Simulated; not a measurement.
# Al3Cu: convergence and cost

The task, for Al3Cu: sweep the k-point mesh shifted by half a step.

Computed with an electronic-structure code (DFT PBE, scalar-relativistic, plane waves, PAW, unless a step's input says otherwise).

1 further run of the same task is left out (set aside as unsound or not needed).

### 1 The system as given

The structure is tetragonal, space group P4/mmm (No. 123). Conventional cell: a = 2.778 Å, b = 2.778 Å, c = 7.513 Å, α = 90.00°, β = 90.00°, γ = 90.00°. Al (site symmetry 4/mmm) is surrounded by 12 Al at 2.78 to 2.85 Å. Al (site symmetry 4mm) is surrounded by 4 Cu at 2.60 Å and 8 Al at 2.78 to 2.85 Å. Cu (site symmetry 4/mmm) is surrounded by 8 Al at 2.60 Å and 4 Cu at 2.78 Å.

Structure file:

```cif
data_structure
_symmetry_space_group_name_H-M 'P4/mmm'
_symmetry_Int_Tables_number 123
_cell_length_a 2.7784
_cell_length_b 2.7784
_cell_length_c 7.5134
_cell_angle_alpha 90.000
_cell_angle_beta 90.000
_cell_angle_gamma 90.000
_cell_volume 58.00
loop_
_atom_site_label
_atom_site_type_symbol
_atom_site_symmetry_multiplicity
_atom_site_Wyckoff_symbol
_atom_site_fract_x
_atom_site_fract_y
_atom_site_fract_z
_atom_site_occupancy
Al1 Al 1 b 0.00000 0.00000 0.50000 1
Al2 Al 2 h 0.50000 0.50000 0.22612 1
Cu1 Cu 1 a 0.00000 0.00000 0.00000 1
```

The structure comes from the Materials Project (structure only); it is used as listed.

### 2 The base input

The input, input.yaml:

```yaml
crystal:
  lattice:
    - [2.7784054294, 0.0, 0.0]
    - [0.0, 2.7784054294, 0.0]
    - [0.0, 0.0, 7.51340341]
  atoms:
    - { symbol: Al, position: [0.0, 0.0, 0.5] }
    - { symbol: Al, position: [0.5, 0.5, 0.22611551] }
    - { symbol: Al, position: [0.5, 0.5, 0.77388449] }
    - { symbol: Cu, position: [0.0, 0.0, 0.0] }
basis:
  ecutwfc: 420
kpoints:
  mp_grid: { grid: [16, 16, 6] }
hamiltonian:
  xc: pbe
scf:
  occupations: { method: gaussian, width: 0.1 }
output:
  forces: true
  stress: true
  eigenvalues: true
  populations: true
  write_density: true
  write_potential: true
  elf: true
  volumetric_format: npy
```

Its results, from an earlier run: -2059.5030 eV/atom at zero smearing, pressure 3.84 GPa, largest force 0.079 eV/Å, no gap on the mesh, in 6 SCF cycles and 10 s.

### 3 K-point mesh shifted by half a step: 10×10×4

Edit input.yaml of step 2 so:

```diff
@@ -13,3 +13,3 @@
 kpoints:
-  mp_grid: { grid: [16, 16, 6] }
+  mp_grid: { grid: [10, 10, 4], shift: [0.5, 0.5, 0.5] }
 hamiltonian:
@@ -22,6 +22 @@
   eigenvalues: true
-  populations: true
-  write_density: true
-  write_potential: true
-  elf: true
-  volumetric_format: npy
```

The run is started by

```
> dft run input.yaml --threads 1 --pin off --max-ram 2560MiB --backend cpu --events-out ev --progress --plain --runs-dir out
```

What it wrote (excerpt; [...] marks lines left out):

```text
Warning: RAYON_NUM_THREADS=1 ignored (pool sized by the plan → 1); use --threads N
[...]
Pseudopotentials: kind: paw
Pseudopotential: Al, paw, valence charge 3, recommended cutoff 420 eV (normal), Al.paw
Pseudopotential: Cu, paw, valence charge 19, recommended cutoff 420 eV (normal), Cu.paw
Functional definition: PBE
[...]
Crystal: 4 atoms, lattice volume = 58.000 Å³
Basis set: ecut = 420 eV, 1157 PW (Γ), exchange–correlation on 40×40×108 points (8 copies of the dense FFT grid, shifted against one another)
Bands: 18, of which v1, the nominal top of the filled ones, is band 14 counted from 1 (13 counted from 0)
Symmetry: 16 space group operations
Space group: P4/mmm (ITA 123), of the structure as read, at distance tolerance 3.9e-5 Å
k-points: 30 of 400
[...]
SCF iter   1: F=—  HF=-8238.017026 eV  |F-HF|=—  |Δ(HF+E_count)|=         —  Δρ=1.62e-3  dr2=3.09e-3  ethr=1.77e-3  ⟨swp⟩=6.2  Hψ=2926  notcnv=0
[...]
SCF iter   7: F=-8238.016715 eV  HF=-8238.016715 eV  |F-HF|=1.21e-8  |Δ(HF+E_count)|=   1.19e-8  Δρ=4.99e-6  dr2=1.11e-8  ethr=3.01e-10  ⟨swp⟩=3.2  Hψ=1506  notcnv=0
[...]
SCF converged after 7 iterations
Free energy (F): -8238.016715 eV
[...]
E sigma→0 (E₀):  -8238.013689 eV
Entropy (-TS):   -0.006052 eV (-1.513 meV/atom)
Fermi energy:    10.438186 eV
[...]
--- Forces (eV/Å), atoms counted from 1 ---
  atom   1  Al     0.00000000     0.00000000     0.00000000
  atom   2  Al     0.00000000     0.00000000    -0.00900029
  atom   3  Al     0.00000000     0.00000000     0.00900029
  atom   4  Cu    -0.00000000     0.00000000     0.00000000
[...]
--- Stress (GPa, compression-positive) ---
        3.995373       0.000000       0.000000
        0.000000       3.995373       0.000000
        0.000000       0.000000       3.644955
  P = ⅓ Tr σ = 3.8786 GPa (38.786 kbar)
--- Band table (eV; the first three rows and the last of 30) ---
  k-point 0: bands = ["-103.1838", "-60.5885", "-60.5130", "-60.5130", "-0.7263", "1.2271", "2.5399", "5.9795", "6.0427", "6.8249", "6.8374", "7.2259", "8.4287", "11.7288", "15.1995", "16.4766", "17.0050", "18.3039"]
[...]
```

Wall time 1.7 s (1 thread of Arm Neoverse V2, shared host); peak memory 0.31 GiB.

Result: -2059.5034 eV/atom at zero smearing, pressure 3.88 GPa, largest force 0.009 eV/Å and no gap on the mesh.

### 4 K-point mesh shifted by half a step: 12×12×6

Edit input.yaml of step 3 so:

```diff
@@ -13,3 +13,3 @@
 kpoints:
-  mp_grid: { grid: [10, 10, 4], shift: [0.5, 0.5, 0.5] }
+  mp_grid: { grid: [12, 12, 6], shift: [0.5, 0.5, 0.5] }
 hamiltonian:
```

The run is started by

```
> dft run input.yaml --threads 1 --pin off --max-ram 2560MiB --backend cpu --events-out ev --progress --plain --runs-dir out
```

What it wrote (excerpt; [...] marks lines left out):

```text
Warning: RAYON_NUM_THREADS=1 ignored (pool sized by the plan → 1); use --threads N
[...]
Pseudopotentials: kind: paw
Pseudopotential: Al, paw, valence charge 3, recommended cutoff 420 eV (normal), Al.paw
Pseudopotential: Cu, paw, valence charge 19, recommended cutoff 420 eV (normal), Cu.paw
Functional definition: PBE
[...]
Crystal: 4 atoms, lattice volume = 58.000 Å³
Basis set: ecut = 420 eV, 1157 PW (Γ), exchange–correlation on 40×40×108 points (8 copies of the dense FFT grid, shifted against one another)
Bands: 18, of which v1, the nominal top of the filled ones, is band 14 counted from 1 (13 counted from 0)
Symmetry: 16 space group operations
Space group: P4/mmm (ITA 123), of the structure as read, at distance tolerance 3.9e-5 Å
k-points: 63 of 864
[...]
SCF iter   1: F=—  HF=-8238.046436 eV  |F-HF|=—  |Δ(HF+E_count)|=         —  Δρ=1.66e-3  dr2=7.81e-3  ethr=1.77e-3  ⟨swp⟩=6.2  Hψ=6153  notcnv=0
[...]
SCF converged after 7 iterations
Free energy (F): -8238.045619 eV
[...]
E sigma→0 (E₀):  -8238.042151 eV
Entropy (-TS):   -0.006935 eV (-1.734 meV/atom)
Fermi energy:    10.456659 eV
[...]
--- Forces (eV/Å), atoms counted from 1 ---
  atom   1  Al    -0.00000000     0.00000000     0.00000000
  atom   2  Al    -0.00000000     0.00000000    -0.09793817
  atom   3  Al     0.00000000     0.00000000     0.09793817
  atom   4  Cu     0.00000000     0.00000000     0.00000000
[...]
--- Stress (GPa, compression-positive) ---
        2.896436       0.000000       0.000000
        0.000000       2.896436       0.000000
        0.000000       0.000000       5.611262
  P = ⅓ Tr σ = 3.8014 GPa (38.014 kbar)
--- Band table (eV; the first three rows and the last of 63) ---
  k-point 0: bands = ["-103.1550", "-60.5565", "-60.4850", "-60.4850", "-0.7817", "1.3765", "2.2981", "6.0033", "6.0840", "6.8641", "6.8749", "7.2631", "8.6030", "11.4360", "15.4361", "16.6012", "17.3167", "18.2379"]
[...]
```

Wall time 2.9 s (1 thread of Arm Neoverse V2, shared host); peak memory 0.33 GiB.

Result: -2059.5105 eV/atom at zero smearing, pressure 3.80 GPa, largest force 0.098 eV/Å and no gap on the mesh.

### 5 K-point mesh shifted by half a step set to 14×14×6

Edit input.yaml of step 4 so:

```diff
@@ -13,3 +13,3 @@
 kpoints:
-  mp_grid: { grid: [12, 12, 6], shift: [0.5, 0.5, 0.5] }
+  mp_grid: { grid: [14, 14, 6], shift: [0.5, 0.5, 0.5] }
 hamiltonian:
```

The run is started by

```
> dft run input.yaml --threads 1 --pin off --max-ram 2560MiB --backend cpu --events-out ev --progress --plain --runs-dir out
```

What it wrote (excerpt; [...] marks lines left out):

```text
Warning: RAYON_NUM_THREADS=1 ignored (pool sized by the plan → 1); use --threads N
[...]
Pseudopotentials: kind: paw
Pseudopotential: Al, paw, valence charge 3, recommended cutoff 420 eV (normal), Al.paw
Pseudopotential: Cu, paw, valence charge 19, recommended cutoff 420 eV (normal), Cu.paw
Functional definition: PBE
[...]
Crystal: 4 atoms, lattice volume = 58.000 Å³
Basis set: ecut = 420 eV, 1157 PW (Γ), exchange–correlation on 40×40×108 points (8 copies of the dense FFT grid, shifted against one another)
Bands: 18, of which v1, the nominal top of the filled ones, is band 14 counted from 1 (13 counted from 0)
Symmetry: 16 space group operations
Space group: P4/mmm (ITA 123), of the structure as read, at distance tolerance 3.9e-5 Å
k-points: 84 of 1176
[...]
SCF iter   1: F=—  HF=-8238.019134 eV  |F-HF|=—  |Δ(HF+E_count)|=         —  Δρ=1.74e-3  dr2=9.18e-3  ethr=1.77e-3  ⟨swp⟩=6.2  Hψ=8203  notcnv=0
[...]
SCF converged after 7 iterations
Free energy (F): -8238.018176 eV
[...]
E sigma→0 (E₀):  -8238.013965 eV
Entropy (-TS):   -0.008420 eV (-2.105 meV/atom)
Fermi energy:    10.399474 eV
[...]
--- Forces (eV/Å), atoms counted from 1 ---
  atom   1  Al    -0.00000000     0.00000000     0.00000000
  atom   2  Al    -0.00000000     0.00000000    -0.09266729
  atom   3  Al    -0.00000000     0.00000000     0.09266729
  atom   4  Cu    -0.00000000     0.00000000     0.00000000
[...]
--- Stress (GPa, compression-positive) ---
        3.571937       0.000000       0.000000
        0.000000       3.571937       0.000000
        0.000000       0.000000       4.572534
  P = ⅓ Tr σ = 3.9055 GPa (39.055 kbar)
--- Band table (eV; the first three rows and the last of 84) ---
  k-point 0: bands = ["-103.1573", "-60.5635", "-60.4852", "-60.4852", "-0.7992", "1.3610", "2.2798", "5.9993", "6.0748", "6.8663", "6.8745", "7.2671", "8.5786", "11.4229", "15.6245", "16.7003", "17.4800", "18.0870"]
[...]
```

Run time: 4.1 s. Hardware: 1 thread of Arm Neoverse V2, shared host; peak memory 0.35 GiB.

Result: -2059.5035 eV/atom at zero smearing, pressure 3.91 GPa, largest force 0.093 eV/Å and no gap on the mesh.

### 6 What the k-point mesh shifted by half a step changes

ΔE: energy per atom at zero smearing, less that of the base run (16×16×6 mesh through Γ, Gaussian smearing of 0.1 eV). Pressure is positive in compression.

```csv
shifted mesh,ΔE (meV/atom),pressure (GPa),largest change of a force component (eV/Å),irreducible points,SCF cycles,CPU time
10×10×4,-0.41,3.88,0.070,30,7,1.7 s
12×12×6,-7.53,3.80,0.019,63,7,2.9 s
14×14×6,-0.48,3.91,0.014,84,7,4.1 s
```

Times: CPU seconds on a shared machine, a rough guide.

### 7 Results

| quantity | value |
| --- | --- |
| largest energy shift, k-point mesh shifted by half a step | -7.53 meV/atom at 12×12×6 |

What this shows: The densest shifted mesh lands 0.48 meV/atom from the base run.
